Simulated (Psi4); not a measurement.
# A workflow on H2Se (hydrogen selenide)

Aim: a geometry optimisation (r2SCAN-D4/def2-SVP), then the harmonic vibrations of H2Se (hydrogen selenide). 

The results are computed with Psi4 1.11.

**Experimental background.**

NIST CCCBDB quotes, for the gas: dipole moment 0.63 D.

How close the calculation comes is told below.

**1. Starting point**

H2Se has 3 atoms, charge 0, and is taken as a singlet. As SMILES, `[SeH2]`. The shape is that of a PBE0-D4/def2-TZVP optimisation. The run starts from this shape.

Bond lengths: Se1–H2 1.467 Å, Se1–H3 1.467 Å. Angles: H2–Se1–H3 91.2°.

**2. A geometry optimisation at r2SCAN-D4/def2-SVP (density fitting) (run 1)**

The input, h2se.in:

```
memory 1.6 GB

molecule geom {
  0 1
  Se     0.560660    -0.274700     0.280190
  H      0.045430     1.091880     0.143880
  H     -0.606090    -0.817190    -0.424060
}

set {
  basis def2-SVP
  reference rks
  geom_maxiter 60
}

opt('r2scan-d4')
```

Launch:

```sh
$ psi4 -n 1 h2se.in h2se.out
```

h2se.out:

```text
[...]
  Running in cs symmetry.
[...]
  Nuclear repulsion =   24.784445210941985
[...]
  Multiplicity = 1
[...]
  Nalpha       = 18
  Nbeta        = 18
[...]
    Number of basis functions: 42
[...]
   @DF-RKS iter   1: -2401.71666203632731   -1.69027e+00   6.08211e-02 DIIS/ADIIS
[...]
   @DF-RKS iter   7: -2402.44609055966021    0.00000e+00   8.46265e-10 DIIS
[...]
    Orbital Energies [Eh]
    ---------------------
    Doubly Occupied:
       1Ap  -453.211768     2Ap   -57.850647     3Ap   -51.885395
       4Ap   -51.884427     1App  -51.881887     5Ap    -7.753511
       6Ap    -5.679546     7Ap    -5.675825     2App   -5.665496
       8Ap    -2.017777     9Ap    -2.016776     3App   -2.008819
       4App   -2.006081    10Ap    -2.004603    11Ap    -0.676383
      12Ap    -0.394441    13Ap    -0.330942     5App   -0.220458
[...]
  @DF-RKS Final Energy: -2402.44609055966021
   => Energetics <=
    Nuclear Repulsion Energy =             24.7468232629398379
    One-Electron Energy =               -3393.8372893079049391
    Two-Electron Energy =                1054.5258912851636524
    DFT Exchange-Correlation Energy =     -87.8813728602881241
    Empirical Dispersion Energy =          -0.0001429395705290
    VV10 Nonlocal Energy =                  0.0000000000000000
    Total Energy =                      -2402.4460905596602061
[...]
 Multipole Moments:
 ------------------------------------------------------------------------------------
     Multipole            Electronic (a.u.)      Nuclear  (a.u.)        Total (a.u.)
 ------------------------------------------------------------------------------------
 L = 1.  Multiply by 2.5417464519 to convert [e a0] to [Debye]
 Dipole X            :          1.6227303           -1.9788468           -0.3561165
 Dipole Y            :         -0.7150261            0.8719427            0.1569166
 Dipole Z            :          0.0000000            0.0000000            0.0000000
 Magnitude           :                                                    0.3891552
[...]
  -Total Gradient:
     Atom            X                  Y                   Z
    ------   -----------------  -----------------  -----------------
       1        0.000608746972    -0.000267829237     0.000000000000
       2        0.000345964107     0.000015676259     0.000000000000
       3        0.000221416522    -0.000266086566     0.000000000000
[...]
    Final optimized geometry and variables:
    Molecular point group: cs
    Full point group: Cs
    Geometry (in Angstrom), charge = 0, multiplicity = 1:
    SE           0.023118156202    -0.010186593667     0.000000000000
    H           -0.492997440463     1.365203855391     0.000000000000
    H           -1.340180517008    -0.557447440509     0.000000000000
    Psi4 run time: 0:00:06.77
```

Standard output:

```text
Optimizer: Optimization complete!
```

Wall time 8.1 s (1 thread of Intel Xeon Platinum 8488C (Sapphire Rapids), shared host); peak memory 0.41 GiB.

After the run. Bond lengths: Se1–H2 1.469 Å, Se1–H3 1.469 Å. Angles: H2–Se1–H3 91.3°.

**3. Vibrational wavenumbers at r2SCAN-D4/def2-SVP (density fitting) (run 2)**

The input, h2se.sdf:

```

     RDKit          3D

  3  2  0  0  0  0  0  0  0  0999 V2000
    0.5607   -0.2747    0.2802 Se  0  0  0  0  0  2  0  0  0  0  0  0
    0.0460    1.0945    0.1445 H   0  0  0  0  0  0  0  0  0  0  0  0
   -0.6073   -0.8195   -0.4250 H   0  0  0  0  0  0  0  0  0  0  0  0
  2  1  1  0
  3  1  1  0
M  END
$$$$
```

The input, h2se.py:

```python
import psi4
from rdkit import Chem

psi4.set_memory('1600 MB')
psi4.set_num_threads(1)
psi4.set_output_file('h2se.out', False)

rd = Chem.SDMolSupplier('h2se.sdf', removeHs=False, sanitize=False)[0]
xyz = rd.GetConformer().GetPositions()
atoms = '\n'.join(f'{a.GetSymbol()} {x:.4f} {y:.4f} {z:.4f}' for a, (x, y, z) in zip(rd.GetAtoms(), xyz))
m = psi4.geometry('0 1\n' + atoms + '')

psi4.set_options({
    'basis': 'def2-SVP',
    'reference': 'rks',
    't': 298.15,
    'rotational_symmetry_number': 2,
})

result, w = psi4.frequency("r2scan-d4", molecule=m, return_wfn=True)
print(f'r2scan-d4 energy: {result:.10f} Eh')
print('wavenumbers / cm^-1:', w.frequencies().np.round(1))
```

Launch:

```sh
$ python h2se.py
```

h2se.out, cut to the lines that bear on the results:

```text
[...]
  Running in cs symmetry.
[...]
  Nuclear repulsion =   24.746177473105131
[...]
  Multiplicity = 1
[...]
  Nalpha       = 18
  Nbeta        = 18
[...]
    Number of basis functions: 42
[...]
   @DF-RKS iter   1: -2401.71628850495563   -1.69231e+00   6.08227e-02 ADIIS/DIIS
[...]
  Running in c1 symmetry.
[...]
   @DF-RKS iter  10: -2402.44609057313119    9.09495e-13   2.77255e-09 DIIS
[...]
    Orbital Energies [Eh]
    ---------------------
    Doubly Occupied:
       1A   -453.211770     2A    -57.850649     3A    -51.885397
       4A    -51.884429     5A    -51.881889     6A     -7.753513
       7A     -5.679548     8A     -5.675827     9A     -5.665497
      10A     -2.017778    11A     -2.016777    12A     -2.008821
      13A     -2.006083    14A     -2.004604    15A     -0.676376
      16A     -0.394435    17A     -0.330941    18A     -0.220457
[...]
  @DF-RKS Final Energy: -2402.44609057313119
   => Energetics <=
    Nuclear Repulsion Energy =             24.7461573674371067
    One-Electron Energy =               -3393.8359494812202684
    Two-Electron Energy =                1054.5251959227848602
    DFT Exchange-Correlation Energy =     -87.8813514420853750
    Empirical Dispersion Energy =          -0.0001429400478247
    VV10 Nonlocal Energy =                  0.0000000000000000
    Total Energy =                      -2402.4460905731311868
[...]
 Multipole Moments:
[...]
  -Total Gradient:
     Atom            X                  Y                   Z
    ------   -----------------  -----------------  -----------------
       1        0.000642541165    -0.000248672102    -0.000000055912
       2        0.000347944531     0.000011194285    -0.000000267055
       3        0.000185681668    -0.000280792636     0.000000323020
[...]
  ==> Harmonic Vibrational Analysis <==
[...]
  Freq [cm^-1]                1061.6645           2445.5279           2466.6256
[...]
  IR activ [km/mol]             3.3502             10.0417             12.2154
[...]
  Total E_0, Enthalpy at 0 [K]                                                        -2402.43248122 [Eh]
[...]
  Total H, Enthalpy at  298.15 [K]                                                    -2402.42867533 [Eh]
[...]
  Total G, Gibbs energy at  298.15 [K]                                                -2402.45356493 [Eh]
[...]
```

Standard output:

```text
r2scan-d4 energy: -2402.4460905738 Eh
wavenumbers / cm^-1: [1061.7 2445.5 2466.6]
```

It took 33 s on 1 thread of Intel Xeon Platinum 8488C (Sapphire Rapids), shared host; peak memory 0.48 GiB.

**4. Outcome**

| quantity | value |
| --- | --- |
| run 1, r2SCAN-D4/def2-SVP: total energy at the end | -2402.44609 Eh |
| run 1, r2SCAN-D4/def2-SVP: dipole moment | 0.99 D |
| run 1, r2SCAN-D4/def2-SVP: HOMO energy | -6.00 eV |
| run 1, r2SCAN-D4/def2-SVP: LUMO energy | -0.30 eV |
| run 1, r2SCAN-D4/def2-SVP: HOMO–LUMO gap | 5.70 eV |
| run 1, r2SCAN-D4/def2-SVP: dispersion energy | -0.38 kJ/mol |
| run 2, r2SCAN-D4/def2-SVP: lowest harmonic wavenumber | 1062 cm⁻¹ |
| run 2, r2SCAN-D4/def2-SVP: highest harmonic wavenumber | 2467 cm⁻¹ |
| run 2, r2SCAN-D4/def2-SVP: zero-point energy | 35.7 kJ/mol |
| run 2, r2SCAN-D4/def2-SVP: ideal-gas entropy at 298.15 K (symmetry number 2 as used) | 52.4 cal/(mol K) |

The optimisation (run 1, r2SCAN-D4/def2-SVP) took 2 steps and changed the energy by -0.000 eV. All 3 modes (run 2, r2SCAN-D4/def2-SVP) are real, so the shape is a minimum at this level. Experiment gives 0.63 D for the dipole moment (NIST CCCBDB), so the computed value is 0.36 D (57 %) too high.
